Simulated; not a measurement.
# Bi2Rh3S2: further runs on the relaxed cell, part 3 of 4

This session takes Bi2Rh3S2 and sets out to relax it again with other functionals.

DFT PBE, scalar-relativistic, plane waves, PAW. The steps go on from the part before. Steps at another level of theory say so in their titles or inputs.

## (4) Relaxing with LDA

Contents of input.yaml:

```yaml
crystal:
  lattice:
    - [5.7430456018, -4.2131367597, -0.0459722793]
    - [5.7430456018, 4.2131367597, -0.0459722793]
    - [-5.5227746391, 0.0, 5.9455917527]
  atoms:
    - { symbol: Bi, position: [0.9924926109, 0.9924926109, 0.2443162289] }
    - { symbol: Bi, position: [0.4982024005, 0.4982024005, 0.2472591182] }
    - { symbol: Bi, position: [0.5017975995, 0.5017975995, 0.7527408818] }
    - { symbol: Bi, position: [0.0075073891, 0.0075073891, 0.7556837711] }
    - { symbol: Rh, position: [0.5, 0.0, 0.0] }
    - { symbol: Rh, position: [0.24716118, 0.75283882, 0.0] }
    - { symbol: Rh, position: [0.75283882, 0.24716118, 0.0] }
    - { symbol: Rh, position: [0.0, 0.5, 0.0] }
    - { symbol: Rh, position: [0.2430111243, 0.2430111243, 0.2392657742] }
    - { symbol: Rh, position: [0.7569888757, 0.7569888757, 0.7607342258] }
    - { symbol: S, position: [0.5428097103, 0.0035657347, 0.305372778] }
    - { symbol: S, position: [0.0035657347, 0.5428097103, 0.305372778] }
    - { symbol: S, position: [0.4571902897, 0.9964342653, 0.694627222] }
    - { symbol: S, position: [0.9964342653, 0.4571902897, 0.694627222] }
basis:
  ecutwfc: 420
kpoints:
  mp_grid: { grid: [6, 6, 6] }
hamiltonian:
  xc: lda
scf:
  occupations: { method: gaussian, width: 0.1 }
output:
  forces: true
  stress: true
  eigenvalues: true
relax:
  adjacent_minimum: "off"
  f_tol: 0.005
  max_steps: 50
  cell: { stress_tol: 0.05 }
```

The run is started by

```
$ dft run input.yaml --threads 8 --pin off --max-ram 22528MiB --backend cpu --events-out ev --progress --plain --runs-dir out
```

Standard output:

```text
Warning: RAYON_NUM_THREADS=8 ignored (pool sized by the plan → 8); use --threads N
Engine: dft, x86_64-unknown-linux-gnu
Pseudopotentials: kind: paw
Pseudopotential: Bi, paw, valence charge 15, recommended cutoff 420 eV (normal), Bi.paw
Pseudopotential: Rh, paw, valence charge 17, recommended cutoff 420 eV (normal), Rh.paw
Pseudopotential: S, paw, valence charge 6, recommended cutoff 420 eV (normal), S.paw
Functional definition: SPW92
  exchange = slater_x
  correlation = pw_c
Crystal: 14 atoms, lattice volume = 285.583 Å³
Basis set: ecut = 420 eV, 5581 PW (Γ)
Bands: 112, of which v1, the nominal top of the filled ones, is band 93 counted from 1 (92 counted from 0)
Symmetry: 4 space group operations
Space group: C2/m (ITA 12), of the structure as read, at distance tolerance 6.6e-5 Å
k-points: 68 of 216
Non-local potential: Bi, projectors of the file, l = 0: 2, l = 1: 2, l = 2: 2, l = 3: 2
Non-local potential: Rh, projectors of the file, l = 0: 3, l = 1: 2, l = 2: 2, l = 3: 1
Non-local potential: S, projectors of the file, l = 0: 2, l = 1: 2, l = 2: 2
PAW form: soft (Blöchl's): semilocal exchange-correlation on the pseudo side does not see the compensation charge
PAW frozen core: Bi, regenerated for the run's functional, and the local potential with it (the file was generated under x = pbe(κ = 0.804, μ = 0.2195149727645171), c = pbe(β = 0.06672455060314922))
PAW frozen core: Rh, regenerated for the run's functional, and the local potential with it (the file was generated under x = pbe(κ = 0.804, μ = 0.2195149727645171), c = pbe(β = 0.06672455060314922))
PAW frozen core: S, regenerated for the run's functional, and the local potential with it (the file was generated under x = pbe(κ = 0.804, μ = 0.2195149727645171), c = pbe(β = 0.06672455060314922))
PAW one-centre angular grid: Bi, 590 points (default); XC on 64 Gauss nodes
PAW one-centre angular grid: Rh, 590 points (default); XC on 64 Gauss nodes
PAW one-centre angular grid: S, 110 points (default); XC on 64 Gauss nodes
Initial density: superposition of atomic densities (neutral atoms: chi_scale 0, normalization atom), corrected by the library's trained network
Initial wavefunctions: pseudopotential atomic-orbital guess
Functional: x = slater, c = lda
SCF iter   1: F=—  HF=-89498.932662 eV  |F-HF|=—  |Δ(HF+E_count)|=         —  Δρ=1.15e-2  dr2=4.40e-1  ethr=1.77e-3  ⟨swp⟩=5.9  Hψ=28046  notcnv=0  defer=81
preconditioner: auto → Kerker (q_TF=auto, 2.540 Å⁻¹)  [metal: Δε(μ)=0.006 eV  Ē_g=12.827 eV  σ=0.100 eV  W_gap=0.03  n_scr=78 (ndim 8)  ℏωp=25.8 eV  f_vac=0.002  D(μ)=9.04/eV (n_scr^D=68)]
SCF iter   2: F=—  HF=-89498.875765 eV  |F-HF|=—  |Δ(HF+E_count)|=   5.69e-2  Δρ=5.84e-3  dr2=1.52e-1  ethr=2.36e-4  ⟨swp⟩=1.0  Hψ=8772  notcnv=0  defer=101
SCF iter   3: F=—  HF=-89498.842083 eV  |F-HF|=—  |Δ(HF+E_count)|=   3.37e-2  Δρ=1.14e-3  dr2=1.06e-2  ethr=8.19e-5  ⟨swp⟩=2.0  Hψ=9633  notcnv=0  defer=101
SCF iter   4: F=—  HF=-89498.839325 eV  |F-HF|=—  |Δ(HF+E_count)|=   2.76e-3  Δρ=3.25e-4  dr2=6.54e-4  ethr=5.70e-6  ⟨swp⟩=2.0  Hψ=9682  notcnv=0  defer=101
SCF iter   5: F=—  HF=-89498.839178 eV  |F-HF|=—  |Δ(HF+E_count)|=   1.46e-4  Δρ=9.88e-5  dr2=6.26e-5  ethr=3.52e-7  ⟨swp⟩=2.0  Hψ=9947  notcnv=0  defer=101
SCF iter   6: F=—  HF=-89498.838775 eV  |F-HF|=—  |Δ(HF+E_count)|=   4.03e-4  Δρ=4.07e-5  dr2=1.03e-5  ethr=3.37e-8  ⟨swp⟩=2.4  Hψ=10271  notcnv=0  defer=252
SCF iter   7: F=—  HF=-89498.838774 eV  |F-HF|=—  |Δ(HF+E_count)|=   1.42e-6  Δρ=1.39e-5  dr2=1.37e-6  ethr=5.56e-9  ⟨swp⟩=2.0  Hψ=9668  notcnv=0  defer=272
SCF iter   8: F=—  HF=-89498.838774 eV  |F-HF|=—  |Δ(HF+E_count)|=   1.72e-7  Δρ=5.97e-6  dr2=1.17e-7  ethr=7.38e-10  ⟨swp⟩=2.0  Hψ=9702  notcnv=0  defer=272
SCF iter   9: F=-89498.838774 eV  HF=-89498.838774 eV  |F-HF|=7.58e-9  |Δ(HF+E_count)|=   1.85e-8  Δρ=2.33e-6  dr2=1.38e-8  ethr=5.38e-11  ⟨swp⟩=10.6  Hψ=33659  notcnv=0
SCF 1 converged in 9 iterations: F = -89498.838774 eV  dr2 = 1.38e-8
relax step   1: F+E_penalty+E_count = -89498.83877378 eV  Δ(F+E_penalty+E_count) = +0.000e0 eV  max|allowed force component| = 5.215e-1 eV/Å  Δτ_max = 0.0000 Å  P = -7.924 GPa  Ω = 285.583 Å³  (9 SCF iters, dr2 threshold 1.00e-7 eV, accepted)
[... from here on, the SCF cycles and remarks between the steps are left out ...]
relax step   2: F+E_penalty+E_count = -89498.85065131 eV  Δ(F+E_penalty+E_count) = -1.188e-2 eV  max|allowed force component| = 1.017e0 eV/Å  Δτ_max = 0.1063 Å  P = +9.429 GPa  Ω = 246.718 Å³  energy of the carried Pulay correction = +1.186e-2 eV  (7 SCF iters, dr2 threshold 1.40e-6 eV, rejected (line search))
relax step   3: F+E_penalty+E_count = -89499.33248067 eV  Δ(F+E_penalty+E_count) = -4.937e-1 eV  max|allowed force component| = 1.641e-1 eV/Å  Δτ_max = 0.0393 Å  P = -1.772 GPa  Ω = 267.840 Å³  energy of the carried Pulay correction = +5.207e-3 eV  (11 SCF iters, accepted)
relax step   4: F+E_penalty+E_count = -89499.36026566 eV  Δ(F+E_penalty+E_count) = -2.778e-2 eV  max|allowed force component| = 1.136e-1 eV/Å  Δτ_max = 0.0252 Å  P = +0.278 GPa  Ω = 262.514 Å³  energy of the carried Pulay correction = +6.836e-3 eV  (6 SCF iters, dr2 threshold 1.40e-6 eV, accepted)
relax step   5: F+E_penalty+E_count = -89499.36260012 eV  Δ(F+E_penalty+E_count) = -2.334e-3 eV  max|allowed force component| = 7.568e-2 eV/Å  Δτ_max = 0.0221 Å  P = +0.139 GPa  Ω = 263.260 Å³  energy of the carried Pulay correction = +6.606e-3 eV  (6 SCF iters, dr2 threshold 8.07e-7 eV, accepted)
relax step   6: F+E_penalty+E_count = -89499.36395242 eV  Δ(F+E_penalty+E_count) = -1.352e-3 eV  max|allowed force component| = 8.449e-3 eV/Å  Δτ_max = 0.0089 Å  P = -0.001 GPa  Ω = 263.121 Å³  energy of the carried Pulay correction = +6.648e-3 eV  (6 SCF iters, dr2 threshold 3.58e-7 eV, accepted)
relax step   7: F+E_penalty+E_count = -89499.36394572 eV  Δ(F+E_penalty+E_count) = +6.699e-6 eV  max|allowed force component| = 8.574e-3 eV/Å  Δτ_max = 0.0041 Å  P = +0.002 GPa  Ω = 263.124 Å³  energy of the carried Pulay correction = +6.648e-3 eV  (7 SCF iters, dr2 threshold 4.46e-9 eV, rejected (line search))
relax step   8: F+E_penalty+E_count = -89499.36401037 eV  Δ(F+E_penalty+E_count) = -5.795e-5 eV  max|allowed force component| = 2.651e-3 eV/Å  Δτ_max = 0.0020 Å  P = +0.001 GPa  Ω = 263.124 Å³  energy of the carried Pulay correction = +6.648e-3 eV  (8 SCF iters, accepted)
relax step   9: F+E_penalty+E_count = -89499.35779939 eV  Δ(F+E_penalty+E_count) = +6.211e-3 eV  max|allowed force component| = 2.607e-3 eV/Å  Δτ_max = 0.0000 Å  P = -0.002 GPa  Ω = 263.124 Å³  stress off target by 1.03e-2 GPa  SCF on the basis re-selected at this cell (its energy is not comparable with the rows above)  (6 SCF iters)
basis re-selected at this cell: Δ(F+E_penalty+E_count) = +6.211e-3 eV, ΔP = -0.004 GPa vs the last step (what re-selecting the basis moved, of the pressure what is left beyond the Pulay correction that the steps carried, after the strain that the cell walked since its last selection, with what the two solves' SCF thresholds leave and, on support functions, any second-order correction that the steps lacked; it is no measure of the basis error at this ecutwfc). The dense FFT grid was sized anew with the basis: this SCF ran on 48×48×54 points, the steps before it on 48×48×60, so part of this shift can come from that change (see relax.cell in the input reference). This SCF's stress stands 1.03e-2 GPa from its target on what of the cell is left free (relax.cell.stress_tol is 5.00e-2 GPa) and its largest allowed force component is 2.61e-3 eV/Å (relax.f_tol is 5.00e-3 eV/Å): within both
SCF converged after 6 iterations
Free energy (F): -89499.357799 eV
Harris-Foulkes:  -89499.357799 eV  (|F-HF|=0.00e0)
Internal energy: -89499.314724 eV  (E = F + TS)
E sigma→0 (E₀):  -89499.336262 eV
Entropy (-TS):   -0.043076 eV (-3.077 meV/atom)
Fermi energy:    14.642681 eV
--- Per-component energies (eV) ---
  E_band       = -1289.592416
  E_kinetic    = 5114.070512
  E_local      = -21388.601346  (includes V_loc(G=0)·N_el)
  E_nonlocal   = 4552.075013
  E_hartree    = 7941.468919
  E_xc         = -2320.239801
  E_vxc        = -2611.126093  (∫ρ·V_xc dr)
  E_paw        = -64480.272529  (= ΣΔE_a)
  E_vpaw       = -2838.951333  (= ΣTr[D̂ρ^β])
  E_aug_tail   = 0.002501  (compensation charges beyond the density's cutoff)
  E_ewald      = -18922.146137
  E_core_change = 4.328144  (= ΣΔE_core)
  E_smearing   = -0.043076  (= −TS)
  E_closure    = 0.000000  (closes the sum)
  Σ components = -89499.357799   (vs F -89499.357799, Δ=0.00e0)
--- Forces (eV/Å), atoms counted from 1 ---
  atom   1  Bi     0.00024684    -0.00000000     0.00083853
  atom   2  Bi    -0.00079477    -0.00000000     0.00229279
  atom   3  Bi     0.00079477     0.00000000    -0.00229279
  atom   4  Bi    -0.00024684     0.00000000    -0.00083853
  atom   5  Rh     0.00000000     0.00000000     0.00000000
  atom   6  Rh     0.00000000    -0.00260692     0.00000000
  atom   7  Rh    -0.00000000     0.00260692     0.00000000
  atom   8  Rh    -0.00000000     0.00000000     0.00000000
  atom   9  Rh     0.00096392    -0.00000000     0.00225422
  atom  10  Rh    -0.00096392     0.00000000    -0.00225422
  atom  11  S      0.00047317     0.00082599     0.00054033
  atom  12  S      0.00047317    -0.00082599     0.00054033
  atom  13  S     -0.00047317    -0.00082599    -0.00054033
  atom  14  S     -0.00047317     0.00082599    -0.00054033
  max |Σ_I F_I| component: 0.00e0 eV/Å
--- Stress (GPa, compression-positive) ---
       -0.009331      -0.000000      -0.001366
       -0.000000       0.010242      -0.000000
       -0.001366      -0.000000      -0.008246
  P = ⅓ Tr σ = -0.0024 GPa (-0.024 kbar)
--- Band table (eV; the first three rows and the last of 68) ---
  k-point 0: bands = ["-63.8719", "-63.8696", "-63.7980", "-63.7969", "-63.7497", "-63.7464", "-32.2712", "-32.2710", "-32.1971", "-32.0961", "-32.0332", "-32.0197", "-31.7852", "-31.7759", "-31.7032", "-31.6985", "-31.6672", "-31.6608", "-31.6454", "-31.6295", "-31.6089", "-31.6052", "-31.5817", "-31.5522", "-8.3124", "-8.3112", "-8.3102", "-8.3089", "-8.3053", "-8.2954", "-8.2899", "-8.2893", "-8.2876", "-8.2846", "-8.2835", "-8.2792", "-8.2790", "-8.2740", "-8.2719", "-8.2718", "-8.2653", "-8.2500", "-8.2432", "-8.2255", "-0.3858", "0.8942", "1.0156", "1.0387", "2.8694", "3.3999", "3.4538", "3.5988", "7.4355", "7.6956", "7.6979", "7.6991", "7.8798", "8.0269", "9.6096", "9.7862", "9.8510", "10.2180", "10.3381", "10.3955", "10.4743", "10.5093", "10.7731", "10.7958", "10.8137", "10.8433", "10.8820", "11.1678", "11.1741", "11.2582", "11.4538", "11.6973", "11.8276", "11.8697", "12.0301", "12.2901", "12.3687", "12.7920", "12.8013", "13.0129", "13.1910", "13.2418", "13.2636", "13.2722", "13.3256", "13.4503", "13.8505", "14.6815", "14.9140", "15.5008", "15.8262", "15.8501", "15.9934", "16.2983", "16.7760", "17.1257", "17.2521", "17.4768", "17.6477", "18.2355", "18.3392", "18.3410", "18.5075", "18.6112", "18.9086", "19.0048", "19.4051", "19.5323"]
[... 3 lines left out ...]
--- Relaxed structure (8 steps of the walk, 6 accepted, 1 SCFs on fresh bases) ---
  F+E_penalty+E_count = -89499.35779939 eV   max|allowed force component| = 2.607e-3 eV/Å   (the final SCF, on the basis selected at the relaxed cell)
  cell:  # Å, volume = 263.1240 Å³
    - [5.599355848679917, -4.125595244849066, -0.016972889312503802]
    - [5.599355848679917, 4.125595244849066, -0.016972889312503823]
    - [-5.356448597576376, -2.1215654851728982e-17, 5.711393725105673]
  atoms:
    - { symbol: Bi, position: [0.993358999462668, 0.993358999462668, 0.2504360059789391] }
    - { symbol: Bi, position: [0.4981881233316511, 0.4981881233316511, 0.24695759829343844] }
    - { symbol: Bi, position: [0.501811876668349, 0.501811876668349, 0.7530424017065618] }
    - { symbol: Bi, position: [0.006641000537332187, 0.006641000537332187, 0.7495639940210611] }
    - { symbol: Rh, position: [0.5000000000000001, -9.540979117872439e-18, 2.168404344971009e-19] }
    - { symbol: Rh, position: [0.24753243652212012, 0.7524675634778802, 1.3010426069826053e-18] }
    - { symbol: Rh, position: [0.7524675634778802, 0.24753243652212012, 2.168404344971009e-18] }
    - { symbol: Rh, position: [-1.0408340855860843e-17, 0.5000000000000001, 0.0] }
    - { symbol: Rh, position: [0.2441976210457488, 0.2441976210457488, 0.2447625974583394] }
    - { symbol: Rh, position: [0.7558023789542512, 0.7558023789542512, 0.755237402541661] }
    - { symbol: S, position: [0.5464745230595025, 0.004504641015601885, 0.3133642334603539] }
    - { symbol: S, position: [0.004504641015601885, 0.5464745230595025, 0.3133642334603539] }
    - { symbol: S, position: [0.45352547694049766, 0.9954953589843981, 0.6866357665396464] }
    - { symbol: S, position: [0.9954953589843981, 0.45352547694049766, 0.6866357665396464] }
```

It took 3.4 min on 8 threads of Intel Xeon at 2.70GHz, shared host; peak memory 2.6 GiB.

Step by step:

| step | energy from step 1 (eV/cell) | largest force component (eV/Å) | pressure (GPa) | volume (Å³) |
| --- | --- | --- | --- | --- |
| 1 | 0.0000 | 0.5215 | -7.92 | 285.58 |
| 2 | -0.0119 | 1.0173 | 9.43 | 246.72 |
| 3 | -0.4937 | 0.1641 | -1.77 | 267.84 |
| 4 | -0.5215 | 0.1136 | 0.28 | 262.51 |
| 5 | -0.5238 | 0.0757 | 0.14 | 263.26 |
| 6 | -0.5252 | 0.0084 | 0.00 | 263.12 |
| 7 | -0.5252 | 0.0086 | 0.00 | 263.12 |
| 8 | -0.5252 | 0.0027 | 0.00 | 263.12 |
| 9 | -0.5190 | 0.0026 | 0.00 | 263.12 |

Step 1 is the start. Step 9 repeats the geometry before it on a plane-wave basis chosen anew for that cell, so its energy need not be comparable with the rows above. Steps 2, 7 were tried and not accepted. The walk judges its steps with a correction for the finite basis (Pulay term) that this column leaves out, so accepted steps can climb here and lower ones be refused.

Lengths and angles in the start's conventional setting:

|  | before | after | change |
| --- | --- | --- | --- |
| a (Å) | 11.486 | 11.199 | -2.5 % |
| b (Å) | 8.426 | 8.251 | -2.1 % |
| c (Å) | 8.115 | 7.830 | -3.5 % |
| β (°) | 133.35 | 133.34 | 0.0 % |
| volume (Å³/atom) | 20.40 | 18.79 | -7.9 % |
| shortest distance (Å) | 2.305 | 2.270 | -1.5 % |
| space group (0.01 Å) | C2/m | C2/m | same |

The run keeps the 4 symmetry operations of the start, so it could not have lowered the symmetry.

[end of part 3 of 4]
